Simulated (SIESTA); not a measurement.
The system is CuCl4.

```
Cu Cl
1.0
    -2.43256    2.43256    5.23462
     2.43256   -2.43256    5.23462
     2.43256    2.43256   -5.23462
Cu Cl
1 4
Direct
  0.00000 0.00000 0.00000
  0.37882 0.88317 0.00000
  0.88317 0.37882 0.00000
  0.62118 0.62118 0.50435
  0.11683 0.11683 0.49565
```

The cell comes from a database or a generator and needn't be the stable form of this composition.

* Program: SIESTA 5.4.2
* Task: single point
* Functional: PBEsol
* Potentials or basis: PseudoDojo 0.4 standard (PBEsol files)
* Basis: DZP (energy shift 0.003 Ry; two zetas on semicore shells)
* Grid cutoff: 800 Ry
* Energy shift: 0.003 Ry
* k mesh: 8 × 8 × 8
* Occupations: fermi-dirac, width 0.05 eV
* Spin: no spin polarisation

On this cell: pressure -2.8 GPa; largest force 0.049 eV/Å; band gap on the k mesh none (metal or under the smearing width).

The same run follows on a disturbed copy (atoms moved at random, drawn with an rms of 0.05 Å):

```
Cu Cl
1.0
    -2.43256    2.43256    5.23462
     2.43256   -2.43256    5.23462
     2.43256    2.43256   -5.23462
Cu Cl
1 4
Cartesian
  0.0040 -0.0445 -0.0094
  1.2245 -1.2264 6.5846
  -1.2633 1.2974 6.5829
  1.2337 1.2381 3.8296
  1.1930 1.2068 -1.3998
```

Question: What does the disturbed cell give?

Answer: The energy (extrapolated to zero smearing) moves by +9.1 meV/atom; pressure -2.0 GPa; largest force 0.927 eV/Å; band gap on the k mesh none (metal or under the smearing width).

Forces in eV/Å, atoms in the order of the input:
```
Cu  -0.360  0.640 -0.490
Cl  -0.017 -0.009 -0.042
Cl   0.525 -0.501  0.577
Cl  -0.107 -0.088 -0.100
Cl  -0.041 -0.043  0.056
```

Stress tensor (GPa, compression positive):
```
-2.10 -0.65  1.13
-0.65 -2.27 -0.64
 1.13 -0.64 -1.58
```

Caveats: short orbitals over semicore shells can move pressures by several GPa; the basis of atomic orbitals isn't converged, which shifts pressures, moduli and gaps; an odd number of electrons without spin polarisation forces a metal; a magnetic or distorted state may lie lower; the run has no spin polarisation; semilocal functionals often make such compounds metallic where correlation or magnetic order opens a gap, which also shifts bond lengths.

Time and hardware: two timed runs behind this (PBEsol single point; inputs of 5 atoms) took 64 s of wall time each, on one thread of Arm Neoverse V2. Launch command: `siesta CuCl4.fdf > CuCl4.out 2>&1`. The hosts were shared with other jobs, which can slow a run.
